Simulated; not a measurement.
**Sn3O4: relaxing cell and atoms and phonons**

The task, for Sn3O4: 2 runs in a chain (relaxing cell and atoms and phonons).

Computed with an electronic-structure code (DFT PBE+D3(BJ), scalar-relativistic, plane waves, PAW, unless a step's input says otherwise).

**1. The starting structure**

Symmetry: P2/c, No. 13, monoclinic system. The conventional cell has a = 7.191 Å, b = 5.854 Å, c = 6.104 Å, α = 90.00°, β = 90.12°, γ = 90.00°. Sn (site symmetry 1) has 4 O at 2.09 to 2.11 Å as nearest neighbours. Sn (site symmetry -1) has 4 O at 2.24 to 2.27 Å as nearest neighbours. O (site symmetry 1) is surrounded by 3 Sn at 2.09 to 2.24 Å. O (site symmetry 1) has 3 Sn at 2.11 to 2.27 Å as nearest neighbours.

Structure file:

```cif
data_structure
_symmetry_space_group_name_H-M 'P 1'
_symmetry_Int_Tables_number 1
_cell_length_a 7.1913
_cell_length_b 5.8539
_cell_length_c 6.1036
_cell_angle_alpha 90.000
_cell_angle_beta 90.118
_cell_angle_gamma 90.000
_cell_volume 256.94
loop_
_atom_site_label
_atom_site_type_symbol
_atom_site_fract_x
_atom_site_fract_y
_atom_site_fract_z
_atom_site_occupancy
Sn1 Sn 0.79950 0.49933 0.24148 1
Sn2 Sn 0.20050 0.49933 0.25852 1
Sn3 Sn 0.20050 0.50067 0.75852 1
Sn4 Sn 0.79950 0.50067 0.74148 1
Sn5 Sn 0.50000 0.00000 0.00000 1
Sn6 Sn 0.50000 0.00000 0.50000 1
O1 O 0.71115 0.28128 0.99128 1
O2 O 0.28885 0.28128 0.50872 1
O3 O 0.28885 0.71872 0.00872 1
O4 O 0.71115 0.71872 0.49128 1
O5 O 0.27110 0.26742 0.00786 1
O6 O 0.72889 0.26742 0.49214 1
O7 O 0.72889 0.73259 0.99214 1
O8 O 0.27110 0.73259 0.50786 1
```

The structure rests on an entry of the Materials Project (structure only); cell or positions may have been set otherwise for this series.

**2. Relaxing cell and atoms: Sn3O4, no spin**

input.yaml reads:

```yaml
crystal:
  lattice:
    - [7.1913031934, 0.0, 0.0]
    - [0.0, 5.853911, 0.0]
    - [-0.0125185956, 0.0, 6.1035832659]
  atoms:
    - { symbol: Sn, position: [0.799496, 0.499326, 0.241482] }
    - { symbol: Sn, position: [0.200504, 0.499326, 0.258518] }
    - { symbol: Sn, position: [0.200504, 0.500674, 0.758518] }
    - { symbol: Sn, position: [0.799496, 0.500674, 0.741482] }
    - { symbol: Sn, position: [0.5, 0.0, 0.0] }
    - { symbol: Sn, position: [0.5, 0.0, 0.5] }
    - { symbol: O, position: [0.711148, 0.281283, 0.991283] }
    - { symbol: O, position: [0.288852, 0.281283, 0.508717] }
    - { symbol: O, position: [0.288852, 0.718717, 0.008717] }
    - { symbol: O, position: [0.711148, 0.718717, 0.491283] }
    - { symbol: O, position: [0.271105, 0.267415, 0.007864] }
    - { symbol: O, position: [0.728895, 0.267415, 0.492136] }
    - { symbol: O, position: [0.728895, 0.732585, 0.992136] }
    - { symbol: O, position: [0.271105, 0.732585, 0.507864] }
scf:
  occupations: { method: fixed }
output:
  forces: true
  stress: true
hamiltonian:
  xc: pbe
  dispersion: d3bj
kpoints:
  mp_grid: { grid: [4, 5, 5] }
relax:
  f_tol: 0.002
  cell: { stress_tol: 0.02 }
```

On the command line:

```bash
> dft run input.yaml --threads 1 --pin off --max-ram 8192MiB --backend cpu --events-out ev --progress --plain --runs-dir out
```

What it wrote:

```text
Engine: dft, x86_64-unknown-linux-gnu
Pseudopotentials: kind: paw
Pseudopotential: Sn, paw, valence charge 14, recommended cutoff 420 eV (normal), Sn.paw
Pseudopotential: O, paw, valence charge 6, recommended cutoff 420 eV (normal), O.paw
Functional definition: PBE
  parameter kappa = 0.804
  parameter beta = 0.06672455060314922
  exchange = pbe_x(kappa = kappa, mu = beta*pi^2/3)
  correlation = pbe_c(beta = beta)
Crystal: 14 atoms, lattice volume = 256.944 Å³
Basis set: ecut = 420 eV, 5011 PW (Γ), exchange–correlation on 100×80×90 points (8 copies of the dense FFT grid, shifted against one another)
Bands: 80, of which v1, the nominal top of the filled ones, is band 66 counted from 1 (65 counted from 0)
Symmetry: 4 space group operations
Space group: P2/c (ITA 13), of the structure as read, at distance tolerance 6.4e-5 Å
k-points: 33 of 100
Non-local potential: Sn, projectors of the file, l = 0: 2, l = 1: 2, l = 2: 2, l = 3: 2
Non-local potential: O, projectors of the file, l = 0: 2, l = 1: 2, l = 2: 1
PAW form: soft (Blöchl's): semilocal exchange-correlation on the pseudo side does not see the compensation charge
PAW one-centre angular grid: Sn, 590 points (default); XC on 64 Gauss nodes
PAW one-centre angular grid: O, 110 points (default); XC on 64 Gauss nodes
Initial density: superposition of atomic densities (neutral atoms: chi_scale 0, normalization atom), corrected by the library's trained network
Initial wavefunctions: pseudopotential atomic-orbital guess
Functional: x = pbe(κ = 0.804, μ = 0.2195149727645171), c = pbe(β = 0.06672455060314922)
SCF iter   1: F=—  HF=-40683.759107 eV  |F-HF|=—  |Δ(HF+E_count)|=         —  Δρ=3.57e-3  dr2=4.03e-2  ethr=1.77e-3  ⟨swp⟩=4.3  Hψ=8536  notcnv=0  defer=382
preconditioner: auto → Resta (q_TF=auto, 2.442 Å⁻¹)  ε∞=3.2  [insulator: Δε(μ)=0.103 eV  Ē_g=17.911 eV  n_scr=64 (ndim 8)  ℏωp=26.6 eV  f_vac=0.167  ε∞_Penn≈3.2]
SCF iter   2: F=—  HF=-40683.757824 eV  |F-HF|=—  |Δ(HF+E_count)|=   1.28e-3  Δρ=1.97e-3  dr2=1.18e-2  ethr=3.05e-5  ⟨swp⟩=2.2  Hψ=4179  notcnv=0  defer=396
SCF iter   3: F=—  HF=-40683.758343 eV  |F-HF|=—  |Δ(HF+E_count)|=   5.19e-4  Δρ=1.66e-3  dr2=6.80e-3  ethr=8.91e-6  ⟨swp⟩=3.0  Hψ=3526  notcnv=0  defer=396
SCF iter   4: F=—  HF=-40683.757212 eV  |F-HF|=—  |Δ(HF+E_count)|=   1.13e-3  Δρ=2.94e-4  dr2=2.74e-4  ethr=5.15e-6  ⟨swp⟩=2.0  Hψ=3250  notcnv=0  defer=396
SCF iter   5: F=—  HF=-40683.757277 eV  |F-HF|=—  |Δ(HF+E_count)|=   6.54e-5  Δρ=1.06e-4  dr2=4.27e-5  ethr=2.07e-7  ⟨swp⟩=2.1  Hψ=3431  notcnv=0  defer=344
SCF iter   6: F=—  HF=-40683.757294 eV  |F-HF|=—  |Δ(HF+E_count)|=   1.74e-5  Δρ=7.59e-5  dr2=1.43e-5  ethr=3.24e-8  ⟨swp⟩=2.0  Hψ=3561  notcnv=0  defer=264
SCF iter   7: F=—  HF=-40683.757295 eV  |F-HF|=—  |Δ(HF+E_count)|=   8.34e-7  Δρ=2.22e-5  dr2=1.99e-6  ethr=1.08e-8  ⟨swp⟩=2.0  Hψ=3498  notcnv=0  defer=265
SCF iter   8: F=—  HF=-40683.757296 eV  |F-HF|=—  |Δ(HF+E_count)|=   3.76e-7  Δρ=6.56e-6  dr2=1.64e-7  ethr=1.51e-9  ⟨swp⟩=2.0  Hψ=3301  notcnv=0  defer=270
SCF iter   9: F=-40683.757296 eV  HF=-40683.757296 eV  |F-HF|=9.68e-9  |Δ(HF+E_count)|=   1.22e-7  Δρ=1.29e-6  dr2=6.41e-9  ethr=7.58e-11  ⟨swp⟩=4.7  Hψ=8107  notcnv=0
SCF 1 converged in 9 iterations: F = -40683.757296 eV  dr2 = 6.41e-9
relax step   1: F+E_penalty+E_count = -40683.75729574 eV  Δ(F+E_penalty+E_count) = +0.000e0 eV  max|allowed force component| = 1.176e-1 eV/Å  Δτ_max = 0.0000 Å  P = -2.030 GPa  Ω = 256.944 Å³  (9 SCF iters, dr2 threshold 1.00e-7 eV, accepted)
Crystal: 14 atoms, lattice volume = 248.011 Å³
Basis set: ecut = 420 eV, 4861 PW (Γ), exchange–correlation on 100×80×90 points (8 copies of the dense FFT grid, shifted against one another)
Initial density: handed on by an earlier stage of this run
Initial wavefunctions: those handed on with the density
iter 1 solved again at ethr=9.44e-5 eV; its pass at ethr=3.10e-3 eV (dr2=1.25e-1 eV) is discarded
SCF iter   1: F=—  HF=-40683.812488 eV  |F-HF|=—  |Δ(HF+E_count)|=         —  Δρ=1.16e-2  dr2=1.26e-1  ethr=9.44e-5  ⟨swp⟩=2.2  Hψ=10222  notcnv=0  defer=390
preconditioner: auto → Resta (q_TF=auto, 2.456 Å⁻¹)  ε∞=3.2  [insulator: Δε(μ)=0.026 eV  Ē_g=18.121 eV  n_scr=64 (ndim 8)  ℏωp=27.1 eV  f_vac=0.157  ε∞_Penn≈3.2]
SCF iter   2: F=—  HF=-40683.789036 eV  |F-HF|=—  |Δ(HF+E_count)|=   2.35e-2  Δρ=5.64e-3  dr2=2.92e-2  ethr=9.44e-5  ⟨swp⟩=2.2  Hψ=4647  notcnv=0  defer=396
SCF iter   3: F=—  HF=-40683.788291 eV  |F-HF|=—  |Δ(HF+E_count)|=   7.45e-4  Δρ=1.03e-3  dr2=2.22e-3  ethr=2.21e-5  ⟨swp⟩=2.5  Hψ=4620  notcnv=0  defer=396
SCF iter   4: F=—  HF=-40683.788573 eV  |F-HF|=—  |Δ(HF+E_count)|=   2.82e-4  Δρ=6.41e-4  dr2=8.34e-4  ethr=1.68e-6  ⟨swp⟩=2.0  Hψ=3649  notcnv=0  defer=396
SCF iter   5: F=—  HF=-40683.788286 eV  |F-HF|=—  |Δ(HF+E_count)|=   2.88e-4  Δρ=1.55e-4  dr2=6.21e-5  ethr=6.32e-7  ⟨swp⟩=2.0  Hψ=3616  notcnv=0  defer=392
SCF iter   6: F=—  HF=-40683.788310 eV  |F-HF|=—  |Δ(HF+E_count)|=   2.43e-5  Δρ=6.63e-5  dr2=1.31e-5  ethr=4.71e-8  ⟨swp⟩=2.5  Hψ=4095  notcnv=0  defer=392
SCF iter   7: F=—  HF=-40683.788314 eV  |F-HF|=—  |Δ(HF+E_count)|=   4.13e-6  Δρ=7.19e-5  dr2=1.26e-5  ethr=9.93e-9  ⟨swp⟩=2.0  Hψ=3588  notcnv=0  defer=394
SCF iter   8: F=—  HF=-40683.788313 eV  |F-HF|=—  |Δ(HF+E_count)|=   1.07e-6  Δρ=2.92e-5  dr2=2.21e-6  ethr=9.53e-9  ⟨swp⟩=2.0  Hψ=2741  notcnv=0  defer=394
SCF iter   9: F=-40683.788313 eV  HF=-40683.788313 eV  |F-HF|=4.90e-8  |Δ(HF+E_count)|=   1.14e-7  Δρ=6.38e-6  dr2=1.14e-7  ethr=1.06e-9  ⟨swp⟩=4.9  Hψ=8418  notcnv=0
SCF 2 converged in 9 iterations: F = -40683.788313 eV  dr2 = 1.14e-7
relax step   2: F+E_penalty+E_count = -40683.78831274 eV  Δ(F+E_penalty+E_count) = -3.102e-2 eV  max|allowed force component| = 4.577e-1 eV/Å  Δτ_max = 0.0864 Å  P = +0.771 GPa  Ω = 248.011 Å³  energy of the carried Pulay correction = +2.733e-2 eV  (9 SCF iters, dr2 threshold 1.40e-6 eV, accepted)
Crystal: 14 atoms, lattice volume = 251.375 Å³
Basis set: ecut = 420 eV, 4917 PW (Γ), exchange–correlation on 100×80×90 points (8 copies of the dense FFT grid, shifted against one another)
iter 1 solved again at ethr=2.36e-5 eV; its pass at ethr=3.10e-3 eV (dr2=3.12e-2 eV) is discarded
SCF iter   1: F=—  HF=-40683.833138 eV  |F-HF|=—  |Δ(HF+E_count)|=         —  Δρ=5.50e-3  dr2=3.13e-2  ethr=2.36e-5  ⟨swp⟩=2.4  Hψ=11695  notcnv=0  defer=396
preconditioner: auto → Resta (q_TF=auto, 2.451 Å⁻¹)  ε∞=3.2  [insulator: Δε(μ)=0.043 eV  Ē_g=18.037 eV  n_scr=64 (ndim 8)  ℏωp=26.9 eV  f_vac=0.167  ε∞_Penn≈3.2]
SCF iter   2: F=—  HF=-40683.825943 eV  |F-HF|=—  |Δ(HF+E_count)|=   7.20e-3  Δρ=2.50e-3  dr2=5.34e-3  ethr=2.36e-5  ⟨swp⟩=2.3  Hψ=4652  notcnv=0  defer=396
SCF iter   3: F=—  HF=-40683.825928 eV  |F-HF|=—  |Δ(HF+E_count)|=   1.54e-5  Δρ=5.81e-4  dr2=5.21e-4  ethr=4.04e-6  ⟨swp⟩=2.0  Hψ=4641  notcnv=0  defer=396
SCF iter   4: F=—  HF=-40683.826041 eV  |F-HF|=—  |Δ(HF+E_count)|=   1.13e-4  Δρ=4.29e-4  dr2=4.27e-4  ethr=3.94e-7  ⟨swp⟩=2.0  Hψ=3653  notcnv=0  defer=386
SCF iter   5: F=—  HF=-40683.825973 eV  |F-HF|=—  |Δ(HF+E_count)|=   6.78e-5  Δρ=1.10e-4  dr2=3.00e-5  ethr=3.24e-7  ⟨swp⟩=2.0  Hψ=3399  notcnv=0  defer=344
SCF iter   6: F=—  HF=-40683.825976 eV  |F-HF|=—  |Δ(HF+E_count)|=   3.47e-6  Δρ=6.17e-5  dr2=8.57e-6  ethr=2.27e-8  ⟨swp⟩=2.0  Hψ=3493  notcnv=0  defer=358
SCF iter   7: F=-40683.825977 eV  HF=-40683.825977 eV  |F-HF|=4.22e-7  |Δ(HF+E_count)|=   2.15e-7  Δρ=1.43e-5  dr2=7.02e-7  ethr=1.06e-9  ⟨swp⟩=4.0  Hψ=10965  notcnv=0
SCF 3 converged in 7 iterations: F = -40683.825977 eV  dr2 = 7.02e-7
relax step   3: F+E_penalty+E_count = -40683.82597694 eV  Δ(F+E_penalty+E_count) = -3.766e-2 eV  max|allowed force component| = 3.413e-2 eV/Å  Δτ_max = 0.0394 Å  P = -0.033 GPa  Ω = 251.375 Å³  energy of the carried Pulay correction = +1.692e-2 eV  (7 SCF iters, dr2 threshold 1.40e-6 eV, accepted)
[... 11 lines left out ...]
relax step   4: F+E_penalty+E_count = -40683.82744618 eV  Δ(F+E_penalty+E_count) = -1.469e-3 eV  max|allowed force component| = 2.458e-2 eV/Å  Δτ_max = 0.0056 Å  P = +0.009 GPa  Ω = 251.357 Å³  energy of the carried Pulay correction = +1.698e-2 eV  (6 SCF iters, dr2 threshold 7.28e-8 eV, accepted)
[... 13 lines left out ...]
relax step   5: F+E_penalty+E_count = -40683.83368163 eV  Δ(F+E_penalty+E_count) = -6.235e-3 eV  max|allowed force component| = 9.764e-3 eV/Å  Δτ_max = 0.0522 Å  P = -0.016 GPa  Ω = 251.473 Å³  energy of the carried Pulay correction = +1.662e-2 eV  (8 SCF iters, dr2 threshold 3.78e-8 eV, accepted)
[... 11 lines left out ...]
relax step   6: F+E_penalty+E_count = -40683.83372998 eV  Δ(F+E_penalty+E_count) = -4.835e-5 eV  max|allowed force component| = 5.510e-3 eV/Å  Δτ_max = 0.0115 Å  P = -0.014 GPa  Ω = 251.535 Å³  energy of the carried Pulay correction = +1.643e-2 eV  (7 SCF iters, dr2 threshold 1.02e-8 eV, accepted)
[... 11 lines left out ...]
relax step   7: F+E_penalty+E_count = -40683.83389187 eV  Δ(F+E_penalty+E_count) = -1.619e-4 eV  max|allowed force component| = 1.070e-3 eV/Å  Δτ_max = 0.0006 Å  P = +0.000 GPa  Ω = 251.485 Å³  energy of the carried Pulay correction = +1.658e-2 eV  (7 SCF iters, dr2 threshold 1.90e-9 eV, accepted)
[... 12 lines left out ...]
relax step   8: F+E_penalty+E_count = -40683.81876677 eV  Δ(F+E_penalty+E_count) = +1.513e-2 eV  max|allowed force component| = 6.985e-4 eV/Å  Δτ_max = 0.0000 Å  P = -0.092 GPa  Ω = 251.485 Å³  stress off target by 1.03e-1 GPa  SCF on the basis re-selected at this cell (its energy is not comparable with the rows above)  (7 SCF iters)
[... 11 lines left out ...]
relax step   9: F+E_penalty+E_count = -40683.81961469 eV  Δ(F+E_penalty+E_count) = -8.479e-4 eV  max|allowed force component| = 1.572e-3 eV/Å  Δτ_max = 0.0006 Å  P = -0.005 GPa  Ω = 251.235 Å³  energy of the carried Pulay correction = +7.733e-4 eV  (5 SCF iters, dr2 threshold 2.63e-8 eV, accepted)
iter 1 solved again at ethr=1.40e-7 eV; its pass at ethr=3.10e-3 eV (dr2=1.85e-4 eV) is discarded
SCF iter   1: F=—  HF=-40683.818874 eV  |F-HF|=—  |Δ(HF+E_count)|=         —  Δρ=8.56e-6  dr2=4.97e-8  ethr=1.40e-7  ⟨swp⟩=4.0  Hψ=15936  notcnv=0  defer=395
eigensolver tolerance schedule: the retry pair's looser diagonalisation over-reported the residual by 3724.14 of it (diagonalisation noise at 0.20 of the residual, at the tolerance the schedule requests for it); recorded, not acted on — ethr = c·dr2/N_el stays at c = 1.0e-1
preconditioner: auto → Resta (q_TF=auto, 2.451 Å⁻¹)  ε∞=3.2  [insulator: Δε(μ)=0.039 eV  Ē_g=18.051 eV  n_scr=64 (ndim 8)  ℏωp=26.9 eV  f_vac=0.165  ε∞_Penn≈3.2]
SCF iter   2: F=—  HF=-40683.818766 eV  |F-HF|=—  |Δ(HF+E_count)|=   1.08e-4  Δρ=4.37e-6  dr2=2.95e-8  ethr=3.76e-11  ⟨swp⟩=4.0  Hψ=6232  notcnv=0  defer=386
SCF iter   3: F=—  HF=-40683.818766 eV  |F-HF|=—  |Δ(HF+E_count)|=   7.57e-9  Δρ=2.28e-6  dr2=6.36e-9  ethr=2.23e-11  ⟨swp⟩=2.0  Hψ=3220  notcnv=0  defer=386
SCF iter   4: F=—  HF=-40683.818766 eV  |F-HF|=—  |Δ(HF+E_count)|=   5.08e-9  Δρ=9.19e-7  dr2=2.19e-9  ethr=4.82e-12  ⟨swp⟩=2.0  Hψ=3285  notcnv=0  defer=386
SCF iter   5: F=—  HF=-40683.818766 eV  |F-HF|=—  |Δ(HF+E_count)|=  7.28e-12  Δρ=4.87e-7  dr2=6.77e-10  ethr=1.66e-12  ⟨swp⟩=2.0  Hψ=3206  notcnv=0  defer=386
SCF iter   6: F=—  HF=-40683.818766 eV  |F-HF|=—  |Δ(HF+E_count)|=  6.55e-11  Δρ=1.39e-7  dr2=7.96e-11  ethr=1.00e-12  ⟨swp⟩=2.0  Hψ=2835  notcnv=0  defer=386
SCF iter   7: F=-40683.818766 eV  HF=-40683.818766 eV  |F-HF|=0.00e0  |Δ(HF+E_count)|=  4.37e-11  Δρ=4.64e-8  dr2=4.58e-12  ethr=1.00e-12  ⟨swp⟩=6.9  Hψ=12470  notcnv=0
SCF 10 converged in 7 iterations: F = -40683.818766 eV  dr2 = 4.58e-12
relax step  10: F+E_penalty+E_count = -40683.81876627 eV  Δ(F+E_penalty+E_count) = +8.484e-4 eV  max|allowed force component| = 1.509e-3 eV/Å  Δτ_max = 0.0000 Å  P = -0.007 GPa  Ω = 251.235 Å³  stress off target by 1.28e-2 GPa  SCF on the basis re-selected at this cell (its energy is not comparable with the rows above)  (7 SCF iters)
basis re-selected at this cell: Δ(F+E_penalty+E_count) = +8.484e-4 eV, ΔP = -0.003 GPa vs the last step (what re-selecting the basis moved, of the pressure what is left beyond the Pulay correction that the steps carried, after the strain that the cell walked since its last selection, with what the two solves' SCF thresholds leave and, on support functions, any second-order correction that the steps lacked; it is no measure of the basis error at this ecutwfc). This SCF's stress stands 1.28e-2 GPa from its target on what of the cell is left free (relax.cell.stress_tol is 2.00e-2 GPa) and its largest allowed force component is 1.51e-3 eV/Å (relax.f_tol is 2.00e-3 eV/Å): within both
SCF converged after 7 iterations
Free energy (F): -40683.818766 eV
Harris-Foulkes:  -40683.818766 eV  (|F-HF|=0.00e0)
Internal energy: -40683.818766 eV  (E = F + TS)
E sigma→0 (E₀):  -40683.818766 eV
Fermi energy:    7.407726 eV
--- Per-component energies (eV) ---
  E_band       = -818.042262
  E_kinetic    = 2522.404565
  E_local      = -10723.726298  (includes V_loc(G=0)·N_el)
  E_nonlocal   = 200.295035
  E_hartree    = 5484.870860
  E_xc         = -2874.127060
  E_vxc        = -1317.248886  (∫ρ·V_xc dr)
  E_paw        = -26116.192297  (= ΣΔE_a)
  E_vpaw       = -2469.527566  (= ΣTr[D̂ρ^β])
  E_aug_tail   = 0.019261  (compensation charges beyond the density's cutoff)
  E_ewald      = -9174.722412
  E_disp       = -2.640420  (pairwise vdW)
  E_smearing   = -0.000000  (= −TS)
  E_closure    = -0.000000  (closes the sum)
  Σ components = -40683.818766   (vs F -40683.818766, Δ=0.00e0)
--- Forces (eV/Å), atoms counted from 1 ---
  atom   1  Sn    -0.00150914     0.00002445     0.00001001
  atom   2  Sn     0.00150914     0.00002445    -0.00001001
  atom   3  Sn     0.00150914    -0.00002445    -0.00001001
  atom   4  Sn    -0.00150914    -0.00002445     0.00001001
  atom   5  Sn     0.00000000    -0.00000000     0.00000000
  atom   6  Sn     0.00000000     0.00000000     0.00000000
  atom   7  O     -0.00007123    -0.00025283    -0.00007593
  atom   8  O      0.00007123    -0.00025283     0.00007593
  atom   9  O      0.00007123     0.00025283     0.00007593
  atom  10  O     -0.00007123     0.00025283    -0.00007593
  atom  11  O      0.00006377    -0.00026383    -0.00001536
  atom  12  O     -0.00006377    -0.00026383     0.00001536
  atom  13  O     -0.00006377     0.00026383     0.00001536
  atom  14  O      0.00006377     0.00026383    -0.00001536
  max |Σ_I F_I| component: 2.17e-19 eV/Å
--- Stress (GPa, compression-positive) ---
       -0.012646       0.000000       0.000415
        0.000000       0.001813       0.000000
        0.000415       0.000000      -0.011656
  P = ⅓ Tr σ = -0.0075 GPa (-0.075 kbar)
--- Relaxed structure (8 steps of the walk, 8 accepted, 2 SCFs on fresh bases) ---
  F+E_penalty+E_count = -40683.81876627 eV   max|allowed force component| = 1.509e-3 eV/Å   (the final SCF, on the basis selected at the relaxed cell)
  cell:  # Å, volume = 251.2349 Å³
    - [7.127003259337869, 0.0, 0.007241917168998026]
    - [0.0, 5.807147447512777, 0.0]
    - [-0.006260120869207579, 0.0, 6.0702938085144575]
  atoms:
    - { symbol: Sn, position: [0.7993988664821527, 0.5000008112295401, 0.2500035007672319] }
    - { symbol: Sn, position: [0.2006011335178472, 0.5000008112295401, 0.24999649923276807] }
    - { symbol: Sn, position: [0.20060113351784722, 0.4999991887704598, 0.749996499232768] }
    - { symbol: Sn, position: [0.7993988664821526, 0.4999991887704598, 0.7500035007672319] }
    - { symbol: Sn, position: [0.5, -2.778148247775302e-20, -1.0842021724855044e-19] }
    - { symbol: Sn, position: [0.5, -2.778148247775302e-20, 0.5] }
    - { symbol: O, position: [0.7207425564747101, 0.27272518678670626, 1.0000035871560276] }
    - { symbol: O, position: [0.2792574435252901, 0.27272518678670626, 0.49999641284397234] }
    - { symbol: O, position: [0.2792574435252901, 0.7272748132132936, -3.587156027636874e-6] }
    - { symbol: O, position: [0.7207425564747099, 0.7272748132132936, 0.5000035871560277] }
    - { symbol: O, position: [0.2792606220979347, 0.2727277963884212, -1.5675669912003625e-6] }
    - { symbol: O, position: [0.720739377902065, 0.2727277963884212, 0.5000015675669911] }
    - { symbol: O, position: [0.7207393779020651, 0.7272722036115787, 1.0000015675669915] }
    - { symbol: O, position: [0.2792606220979347, 0.7272722036115787, 0.4999984324330088] }
```

Wall time 6.7 min (1 thread of Intel Xeon at 2.30GHz, shared host); peak memory 0.81 GiB.

Relaxation path:

```csv
step,energy from step 1 (eV/cell),largest force component (eV/Å),pressure (GPa),volume (Å³)
1,0.0000,0.1176,-2.03,256.94
2,-0.0310,0.4577,0.77,248.01
3,-0.0687,0.0341,-0.03,251.38
4,-0.0701,0.0246,0.01,251.36
5,-0.0764,0.0098,-0.02,251.47
6,-0.0764,0.0055,-0.01,251.53
7,-0.0766,0.0011,0.00,251.49
8,-0.0615,0.0007,-0.09,251.49
9,-0.0623,0.0016,0.00,251.23
10,-0.0615,0.0015,-0.01,251.23
```

Step 1 is the start. Steps 8, 10 each repeat the geometry before them on a plane-wave basis chosen anew, so the energy can jump there without any move.

|  | before | after | change |
| --- | --- | --- | --- |
| a (Å) | 7.191 | 7.127 | -0.9 % |
| b (Å) | 5.854 | 5.807 | -0.8 % |
| c (Å) | 6.104 | 6.070 | -0.5 % |
| β (°) | 90.12 | 90.00 | -0.1 % |
| volume (Å³/atom) | 18.35 | 17.95 | -2.2 % |
| shortest distance (Å) | 2.088 | 2.088 | 0.0 % |
| space group (0.01 Å) | P2/c | Pmmm | changed |

(Continued in part 2 of 2.)
